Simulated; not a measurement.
# BeMg− (doublet): from Hartree-Fock to the top rungs at distance Be1–Mg2 = 2.422 Å, aug-cc-pVDZ

Aim: climb from Hartree-Fock through coupled cluster and multireference methods for BeMg− (doublet) at one geometry and basis, and see what each rung misses.

Method: aug-cc-pVDZ, core rule «outside noble gas», up to 6 orbitals frozen; program: unnamed code, Gaussian basis.

The runs, in order: UHF; CCSD(T) on ROHF; CCSD(T) on UHF; BCCD(T) on ROHF; CISD; CCSDT(Q) on ROHF; CCSDT(Q) on UHF; CASSCF and MRCISD+Q, 3 electrons in 3 orbitals; CASSCF and NEVPT2, 3 electrons in 3 orbitals; CASSCF and MRCISD+Q, 5 electrons in 8 orbitals; CASSCF and NEVPT2, 5 electrons in 8 orbitals; Full CI.

22 further runs of the same task are left out: 2 for a known fault of the program, 19 that didn't finish, 1 set aside as unsound or not needed.

## (1) What is computed

The geometry derives from a PBE0/def2-TZVPD stationary point (not a proven minimum). One bond is set to the value named and the two fragments are kept rigid.

2 atoms, charge -1, spin multiplicity 2.

Atoms are counted from 1 here; the program's logs count them from 0.

No contacts short enough for the rule that draws bonds.

In the tables R marks a restricted open-shell determinant and U an unrestricted one; 'pair' is the active space of 3 electrons in 3 orbitals; 'valence' is the active space of 5 electrons in 8 orbitals; energies count from the table's Hartree-Fock row.

## (2) UHF

in.yaml

```yaml
crystal:
  periodic: [false, false, false]
  atoms:
    - {symbol: Be, position_ang: [0.000000, 0.000000, 0.000000]}
    - {symbol: Mg, position_ang: [0.000000, 0.000000, 2.422000]}
basis:
  gaussian: {orbitals: aug-cc-pVDZ}
total_charge: -1
magnetization: {spin_polarized: true, initial_magnetization: 1}
hamiltonian: {xc: hf}
output: {orbitals: {seedname: orbitals}}
```

The run is started by

```
$ dft run in.yaml --threads 1 --pin off --events-out ev --progress --plain --max-ram 2393MiB
```

The log of the run:

```text
Functional definition: HF
  name "HF"
  cite "Fock, Z. Phys. 61, 126 (1930) doi:10.1007/BF01340294"
  parent pbe
  exchange = exact_x
  correlation = 0
572 factors; their error is unknown
mean field evaluation 1: about -5825.4938 eV, gradient 6.3e0 eV
mean field evaluation 2: about -5826.6091 eV, gradient 1.5e0 eV
mean field evaluation 4: about -5826.8378 eV, gradient 6.9e-1 eV
mean field evaluation 8: about -5826.9294 eV, gradient 7.2e-1 eV
mean field evaluation 16: about -5827.5591 eV, gradient 2.6e-3 eV
mean field evaluation 32: about -5827.8535 eV, gradient 1.0e-1 eV
mean field evaluation 64: about -5827.7845 eV, gradient 9.1e-1 eV
mean field evaluation 96: about -5825.9204 eV, gradient 6.8e0 eV
mean field evaluation 128: about -5827.7982 eV, gradient 4.3e-1 eV
mean field evaluation 160: about -5827.7965 eV, gradient 1.2e-1 eV
mean field evaluation 192: about -5827.1971 eV, gradient 1.2e0 eV
mean field evaluation 224: about -5827.0783 eV, gradient 8.0e-1 eV
mean field evaluation 256: about -5826.6640 eV, gradient 1.5e0 eV
mean field evaluation 288: about -5827.8585 eV, gradient 5.3e-6 eV
mean field -5827.85851585 eV, -214.1698501933 hartree, gradient 5.3e-6 eV, S^2 1.506564; 5 other end points of the search recorded, 0 dependent functions left out
reference -5827.85851585 eV, -214.1698501933 hartree; 9, 8 occupied and 41, 42 virtual orbitals, 572 factors
Total energy: -5827.85851585 eV, -214.1698501933 hartree
```

Run time: 2.1 s. Hardware: 1 thread of Arm Neoverse V1, shared host.

From the report: ⟨S²⟩ of the determinant 1.507 (pure doublet: 0.75). The determinant is far from a pure spin state, so its energy mixes those of several spin states (harmless only where they are near-degenerate, as at dissociation).

## (3) CCSD(T) on ROHF

in.yaml, as its differences from that of step 2:

```diff
@@ -8,4 +8,3 @@
 total_charge: -1
-magnetization: {spin_polarized: true, initial_magnetization: 1}
-hamiltonian: {xc: hf}
-output: {orbitals: {seedname: orbitals}}
+magnetization: {spin_polarized: false, initial_magnetization: 1}
+correlation: {method: ccsd_t, electrons: outside_noble_gas}
```

Launched as before.

The log of the run, shortened:

```text
Functional definition: HF
  name "HF"
  cite "Fock, Z. Phys. 61, 126 (1930) doi:10.1007/BF01340294"
  parent pbe
[...]
473 factors; integrals over basis functions are off by at most 6.7e-4 eV
[...]
mean field -5827.45181614 eV, -214.1549042546 hartree, gradient 2.4e-6 eV, S^2 0.750000; 23 other end points of the search recorded, 0 dependent functions left out
[...]
determinant -5827.45181614 eV, -214.1549042546 hartree, with singles and doubles -5830.17850846 eV, -214.2551083489 hartree
determinant -5827.41758665 eV, -214.1536463440 hartree, with singles and doubles -5830.00292119 eV, -214.2486556360 hartree
determinant -5826.73626676 eV, -214.1286082999 hartree, with singles and doubles -5829.22619401 eV, -214.2201114385 hartree
determinant -5826.46374317 eV, -214.1185932424 hartree, with singles and doubles -5829.01634279 eV, -214.2123995484 hartree
[...]
determinant -5824.11834221 eV, -214.0324013470 hartree, with singles and doubles -5826.88592148 eV, -214.1341080092 hartree
determinant -5827.45181614 eV, -214.1549042546 hartree, with singles and doubles -5830.14138605 eV, -214.2537441256 hartree
determinant -5827.41758665 eV, -214.1536463440 hartree, with singles and doubles -5829.97610762 eV, -214.2476702552 hartree
[...]
unrestricted determinant -5827.85869962 eV, -214.1698569465 hartree, S^2 1.5066
6 core orbitals not correlated: weight in the atoms' cores, before any rotation towards them, 1.000 or more for the frozen orbitals, at most 0.000 for the correlated occupied ones
reference -5827.45181614 eV, -214.1549042546 hartree; 3, 2 occupied and 41, 42 virtual orbitals, 473 factors
second order -1.95466065 eV of doubles, -0.03035349 eV of singles
cycle   1  -2.68957000 eV  change   -9.6e-8 eV  update   5.3e-6
perturbative correction -0.17660691 eV, -0.0064901844 hartree
Total energy: -5830.31799306 eV, -214.2602343135 hartree
```

Run time: 9.5 s. Hardware: 1 thread of Arm Neoverse V1, shared host.

From the report: correlation -2.8662 eV; T1 0.045; largest double amplitude 0.09.

## (4) CCSD(T) on UHF

in.yaml, as its differences from that of step 3:

```diff
@@ -8,3 +8,3 @@
 total_charge: -1
-magnetization: {spin_polarized: false, initial_magnetization: 1}
+magnetization: {spin_polarized: true, initial_magnetization: 1}
 correlation: {method: ccsd_t, electrons: outside_noble_gas}
```

Launched as before.

The log of the run, shortened:

```text
Functional definition: HF
  name "HF"
  cite "Fock, Z. Phys. 61, 126 (1930) doi:10.1007/BF01340294"
  parent pbe
[...]
473 factors; integrals over basis functions are off by at most 6.7e-4 eV
[...]
mean field -5827.85869962 eV, -214.1698569465 hartree, gradient 1.8e-6 eV, S^2 1.506553; 34 other end points of the search recorded, 0 dependent functions left out
determinant -5827.85869962 eV, -214.1698569465 hartree, with singles and doubles -5830.07264127 eV, -214.2512178014 hartree
determinant -5827.80160310 eV, -214.1677586883 hartree, with singles and doubles -5830.03495643 eV, -214.2498329091 hartree
determinant -5827.55930914 eV, -214.1588545493 hartree, with singles and doubles -5829.99868267 eV, -214.2484998732 hartree
determinant -5827.19927220 eV, -214.1456234357 hartree, with singles and doubles -5829.03387313 eV, -214.2130437764 hartree
[...]
determinant -5827.85869962 eV, -214.1698569465 hartree, with singles and doubles -5830.09216786 eV, -214.2519353905 hartree
determinant -5827.80160310 eV, -214.1677586883 hartree, with singles and doubles -5830.06585826 eV, -214.2509685304 hartree
determinant -5827.55930914 eV, -214.1588545493 hartree, with singles and doubles -5829.97963913 eV, -214.2478000359 hartree
determinant -5827.50835043 eV, -214.1569818511 hartree, with singles and doubles -5830.14514142 eV, -214.2538821328 hartree
6 core orbitals not correlated: weight in the atoms' cores, before any rotation towards them, 1.000 or more for the frozen orbitals, at most 0.000 for the correlated occupied ones
reference -5827.85869962 eV, -214.1698569465 hartree; 3, 2 occupied and 41, 42 virtual orbitals, 473 factors
second order -1.36726428 eV of doubles, -0.00000000 eV of singles
cycle   1  -2.23346781 eV  change    4.3e-7 eV  update   4.0e-6
perturbative correction -0.17314211 eV, -0.0063628551 hartree
Total energy: -5830.26530954 eV, -214.2582982297 hartree
```

It took 16 s on 1 thread of Arm Neoverse V1, shared host.

From the report: ⟨S²⟩ of the determinant 1.507 (pure doublet: 0.75); correlation -2.4066 eV; T1 0.128; largest double amplitude 0.13. The determinant is far from a pure spin state, so its energy mixes those of several spin states (harmless only where they are near-degenerate, as at dissociation).

## (5) BCCD(T) on ROHF

in.yaml, as its differences from that of step 4:

```diff
@@ -8,3 +8,3 @@
 total_charge: -1
-magnetization: {spin_polarized: true, initial_magnetization: 1}
-correlation: {method: ccsd_t, electrons: outside_noble_gas}
+magnetization: {spin_polarized: false, initial_magnetization: 1}
+correlation: {method: bccd_t, electrons: outside_noble_gas}
```

The command is unchanged.

The log of the run, shortened:

```text
Functional definition: HF
  name "HF"
  cite "Fock, Z. Phys. 61, 126 (1930) doi:10.1007/BF01340294"
  parent pbe
[...]
473 factors; integrals over basis functions are off by at most 6.7e-4 eV
[...]
mean field -5827.45181614 eV, -214.1549042546 hartree, gradient 2.4e-6 eV, S^2 0.750000; 23 other end points of the search recorded, 0 dependent functions left out
[...]
determinant -5827.45181614 eV, -214.1549042546 hartree, with singles and doubles -5830.17850846 eV, -214.2551083489 hartree
determinant -5827.41758665 eV, -214.1536463440 hartree, with singles and doubles -5830.00292119 eV, -214.2486556360 hartree
determinant -5826.73626676 eV, -214.1286082999 hartree, with singles and doubles -5829.22619401 eV, -214.2201114385 hartree
determinant -5826.46374317 eV, -214.1185932424 hartree, with singles and doubles -5829.01634279 eV, -214.2123995484 hartree
[...]
determinant -5824.11834221 eV, -214.0324013470 hartree, with singles and doubles -5826.88592148 eV, -214.1341080092 hartree
determinant -5827.45181614 eV, -214.1549042546 hartree, with singles and doubles -5830.14138605 eV, -214.2537441256 hartree
determinant -5827.41758665 eV, -214.1536463440 hartree, with singles and doubles -5829.97610762 eV, -214.2476702552 hartree
[...]
unrestricted determinant -5827.85869962 eV, -214.1698569465 hartree, S^2 1.5066
6 core orbitals not correlated: weight in the atoms' cores, before any rotation towards them, 1.000 or more for the frozen orbitals, at most 0.000 for the correlated occupied ones
reference -5827.45181614 eV, -214.1549042546 hartree; 3, 2 occupied and 41, 42 virtual orbitals, 473 factors
second order -1.95466065 eV of doubles, -0.03035349 eV of singles
cycle   1  -2.68585255 eV  change    3.7e-3 eV  update   1.5e-2
[...]
cycle  16  -2.67943392 eV  change    4.6e-7 eV  update   5.2e-6
perturbative correction -0.18529578 eV, -0.0068094942 hartree
Total energy: -5830.31654584 eV, -214.2601811291 hartree
```

It took 9.5 s on 1 thread of Arm Neoverse V1, shared host.

From the report: correlation -2.8647 eV; largest double amplitude 0.09.

## (6) CISD

in.yaml, as its differences from that of step 5:

```diff
@@ -9,2 +9,2 @@
 magnetization: {spin_polarized: false, initial_magnetization: 1}
-correlation: {method: bccd_t, electrons: outside_noble_gas}
+correlation: {active_space: {ras: {orbitals: [2, 1, 41], electrons: 5, max_holes: 2, max_particles: 2}, fixed_orbitals: true}}
```

Same command.

The log of the run, shortened:

```text
Functional definition: HF
  name "HF"
  cite "Fock, Z. Phys. 61, 126 (1930) doi:10.1007/BF01340294"
  parent pbe
[...]
473 factors; integrals over basis functions are off by at most 6.7e-4 eV
[...]
mean field -5827.45181614 eV, -214.1549042546 hartree, gradient 2.4e-6 eV, S^2 0.750000; 19 other end points of the search recorded, 0 dependent functions left out
reference -5827.45181614 eV, -214.1549042546 hartree; 9, 8 occupied and 41, 42 virtual orbitals, 473 factors
state -5829.99354693 eV, -214.2483111382 hartree
Total energy: -5829.99354693 eV, -214.2483111382 hartree
```

It took 2.3 s on 1 thread of Arm Neoverse V1, shared host.

From the report: 5,420 determinants.

## (7) CCSDT(Q) on ROHF

in.yaml, as its differences from that of step 6:

```diff
@@ -9,2 +9,2 @@
 magnetization: {spin_polarized: false, initial_magnetization: 1}
-correlation: {active_space: {ras: {orbitals: [2, 1, 41], electrons: 5, max_holes: 2, max_particles: 2}, fixed_orbitals: true}}
+correlation: {method: ccsdt_q, electrons: outside_noble_gas}
```

The command is unchanged.

The log of the run, shortened:

```text
Functional definition: HF
  name "HF"
  cite "Fock, Z. Phys. 61, 126 (1930) doi:10.1007/BF01340294"
  parent pbe
[...]
832 factors; integrals over basis functions are off by at most 1.4e-7 eV
[...]
mean field -5827.45184353 eV, -214.1549052612 hartree, gradient 1.1e-6 eV, S^2 0.750000; 24 other end points of the search recorded, 0 dependent functions left out
[...]
determinant -5827.45184353 eV, -214.1549052612 hartree, with singles and doubles -5830.17857446 eV, -214.2551107744 hartree
determinant -5827.41762263 eV, -214.1536476663 hartree, with singles and doubles -5830.00298911 eV, -214.2486581318 hartree
determinant -5826.73628193 eV, -214.1286088571 hartree, with singles and doubles -5829.22626466 eV, -214.2201140346 hartree
determinant -5826.46375898 eV, -214.1185938234 hartree, with singles and doubles -5829.01641297 eV, -214.2124021275 hartree
[...]
determinant -5824.11838449 eV, -214.0324029006 hartree, with singles and doubles -5826.88598131 eV, -214.1341102080 hartree
determinant -5827.45184353 eV, -214.1549052612 hartree, with singles and doubles -5830.14144756 eV, -214.2537463860 hartree
determinant -5827.41762263 eV, -214.1536476663 hartree, with singles and doubles -5829.97617105 eV, -214.2476725865 hartree
unrestricted determinant -5827.85874651 eV, -214.1698586696 hartree, S^2 1.5066
6 core orbitals not correlated: weight in the atoms' cores, before any rotation towards them, 1.000 or more for the frozen orbitals, at most 0.000 for the correlated occupied ones
reference -5827.45184353 eV, -214.1549052612 hartree; 3, 2 occupied and 41, 42 virtual orbitals, 832 factors
second order -1.95469183 eV of doubles, -0.03035403 eV of singles
cycle   1  -2.41160885 eV  change   -4.3e-1 eV  update   1.2e-1
[...]
cycle  26  -2.92048931 eV  change   -3.2e-7 eV  update   3.2e-7
perturbative correction -0.01298410 eV, -0.0004771570 hartree
Total energy: -5830.38531695 eV, -214.2627084208 hartree
```

Wall time 31 s (1 thread of Arm Neoverse V1, shared host); peak memory 0.25 GiB.

From the report: correlation -2.9335 eV; T1 0.051; largest double amplitude 0.10.

## (8) CCSDT(Q) on UHF

in.yaml, as its differences from that of step 7:

```diff
@@ -8,3 +8,3 @@
 total_charge: -1
-magnetization: {spin_polarized: false, initial_magnetization: 1}
+magnetization: {spin_polarized: true, initial_magnetization: 1}
 correlation: {method: ccsdt_q, electrons: outside_noble_gas}
```

Same command.

The log of the run, shortened:

```text
Functional definition: HF
  name "HF"
  cite "Fock, Z. Phys. 61, 126 (1930) doi:10.1007/BF01340294"
  parent pbe
[...]
832 factors; integrals over basis functions are off by at most 1.4e-7 eV
[...]
mean field -5827.85874651 eV, -214.1698586696 hartree, gradient 1.3e-8 eV, S^2 1.506564; 38 other end points of the search recorded, 0 dependent functions left out
determinant -5827.85874651 eV, -214.1698586696 hartree, with singles and doubles -5830.06994641 eV, -214.2511187671 hartree
determinant -5827.80164684 eV, -214.1677602956 hartree, with singles and doubles -5830.03131530 eV, -214.2496991003 hartree
determinant -5827.55934670 eV, -214.1588559296 hartree, with singles and doubles -5829.97893161 eV, -214.2477740350 hartree
determinant -5827.20028233 eV, -214.1456605573 hartree, with singles and doubles -5828.97604288 eV, -214.2109185540 hartree
[...]
determinant -5827.80164684 eV, -214.1677602956 hartree, with singles and doubles -5830.06591539 eV, -214.2509706299 hartree
determinant -5827.55934670 eV, -214.1588559296 hartree, with singles and doubles -5829.97970265 eV, -214.2478023701 hartree
determinant -5827.50837878 eV, -214.1569828930 hartree, with singles and doubles -5830.18088776 eV, -214.2551957866 hartree
6 core orbitals not correlated: weight in the atoms' cores, before any rotation towards them, 1.000 or more for the frozen orbitals, at most 0.000 for the correlated occupied ones
reference -5827.85874651 eV, -214.1698586696 hartree; 3, 2 occupied and 41, 42 virtual orbitals, 832 factors
second order -1.36727179 eV of doubles, -0.00000000 eV of singles
cycle   1  -1.74265778 eV  change   -3.8e-1 eV  update   1.0e-1
[...]
cycle  32  -2.50606309 eV  change    8.1e-8 eV  update   2.0e-7
perturbative correction -0.02187976 eV, -0.0008040662 hartree
Total energy: -5830.38668935 eV, -214.2627588556 hartree
```

Wall time 39 s (1 thread of Arm Neoverse V1, shared host).

From the report: ⟨S²⟩ of the determinant 1.507 (pure doublet: 0.75); correlation -2.5279 eV; T1 0.171; largest double amplitude 0.18. The determinant is far from a pure spin state, so its energy mixes those of several spin states (harmless only where they are near-degenerate, as at dissociation).

## (9) CASSCF and MRCISD+Q, 3 electrons in 3 orbitals

in.yaml

```yaml
crystal:
  periodic: [false, false, false]
  atoms:
    - {symbol: Be, position_ang: [0.000000, 0.000000, 0.000000]}
    - {symbol: Mg, position_ang: [0.000000, 0.000000, 2.422000]}
basis:
  gaussian: {orbitals: aug-cc-pVDZ}
total_charge: -1
magnetization: {spin_polarized: false, initial_magnetization: 1}
correlation: {method: fic_mrcisd_q, electrons: outside_noble_gas, active_space: {window: {electrons: 3, orbitals: 3}}}
```

Same command.

The log of the run, shortened:

```text
Functional definition: HF
  name "HF"
  cite "Fock, Z. Phys. 61, 126 (1930) doi:10.1007/BF01340294"
  parent pbe
[...]
473 factors; integrals over basis functions are off by at most 6.7e-4 eV
[...]
mean field -5827.45181614 eV, -214.1549042546 hartree, gradient 2.4e-6 eV, S^2 0.750000; 19 other end points of the search recorded, 0 dependent functions left out
reference -5827.45181614 eV, -214.1549042546 hartree; 9, 8 occupied and 41, 42 virtual orbitals, 473 factors
state -5828.01897932 eV, -214.1757471170 hartree
contracted CI cycle   1: correlation 0.00000000 eV, 0.0000000000 hartree, residual 6.56e0 eV
contracted CI cycle   2: correlation -1.91069072 eV, -0.0702165889 hartree, residual 1.60e0 eV
contracted CI cycle   3: correlation -2.04006201 eV, -0.0749708960 hartree, residual 6.46e-1 eV
contracted CI cycle   4: correlation -2.06074536 eV, -0.0757309951 hartree, residual 2.65e-1 eV
contracted CI cycle   5: correlation -2.06419276 eV, -0.0758576846 hartree, residual 1.05e-1 eV
contracted CI cycle   6: correlation -2.06477866 eV, -0.0758792161 hartree, residual 4.76e-2 eV
contracted CI cycle   7: correlation -2.06491246 eV, -0.0758841331 hartree, residual 2.42e-2 eV
contracted CI cycle   8: correlation -2.06494691 eV, -0.0758853992 hartree, residual 1.15e-2 eV
contracted CI cycle   9: correlation -2.06495379 eV, -0.0758856522 hartree, residual 4.79e-3 eV
contracted CI cycle  10: correlation -2.06495497 eV, -0.0758856955 hartree, residual 1.96e-3 eV
contracted CI cycle  11: correlation -2.06495517 eV, -0.0758857028 hartree, residual 8.36e-4 eV
contracted CI cycle  12: correlation -2.06495520 eV, -0.0758857040 hartree, residual 3.37e-4 eV
state -5828.01897932 eV, -214.1757471170 hartree; corrected -5830.36669869 eV, -214.2620242125 hartree
Total energy: -5830.36669869 eV, -214.2620242125 hartree
```

Run time: 3.9 s. Hardware: 1 thread of Arm Neoverse V1, shared host.

From the report: 5 determinants; active occupations 1.77, 1.00, 0.23.

## (10) CASSCF and NEVPT2, 3 electrons in 3 orbitals

in.yaml, as its differences from that of step 9:

```diff
@@ -9,2 +9,2 @@
 magnetization: {spin_polarized: false, initial_magnetization: 1}
-correlation: {method: fic_mrcisd_q, electrons: outside_noble_gas, active_space: {window: {electrons: 3, orbitals: 3}}}
+correlation: {method: sc_nevpt2, electrons: outside_noble_gas, active_space: {window: {electrons: 3, orbitals: 3}}}
```

Launched as before.

The log of the run, shortened:

```text
Functional definition: HF
  name "HF"
  cite "Fock, Z. Phys. 61, 126 (1930) doi:10.1007/BF01340294"
  parent pbe
[...]
473 factors; integrals over basis functions are off by at most 6.7e-4 eV
[...]
mean field -5827.45181614 eV, -214.1549042546 hartree, gradient 2.4e-6 eV, S^2 0.750000; 19 other end points of the search recorded, 0 dependent functions left out
reference -5827.45181614 eV, -214.1549042546 hartree; 9, 8 occupied and 41, 42 virtual orbitals, 473 factors
state -5828.01897932 eV, -214.1757471170 hartree
state -5828.01897932 eV, -214.1757471170 hartree; corrected -5829.57085701 eV, -214.2327775700 hartree
Total energy: -5829.57085701 eV, -214.2327775700 hartree
```

It took 3.7 s on 1 thread of Arm Neoverse V1, shared host.

From the report: 5 determinants; active occupations 1.77, 1.00, 0.23.

(Continued in part 2 of 2.)
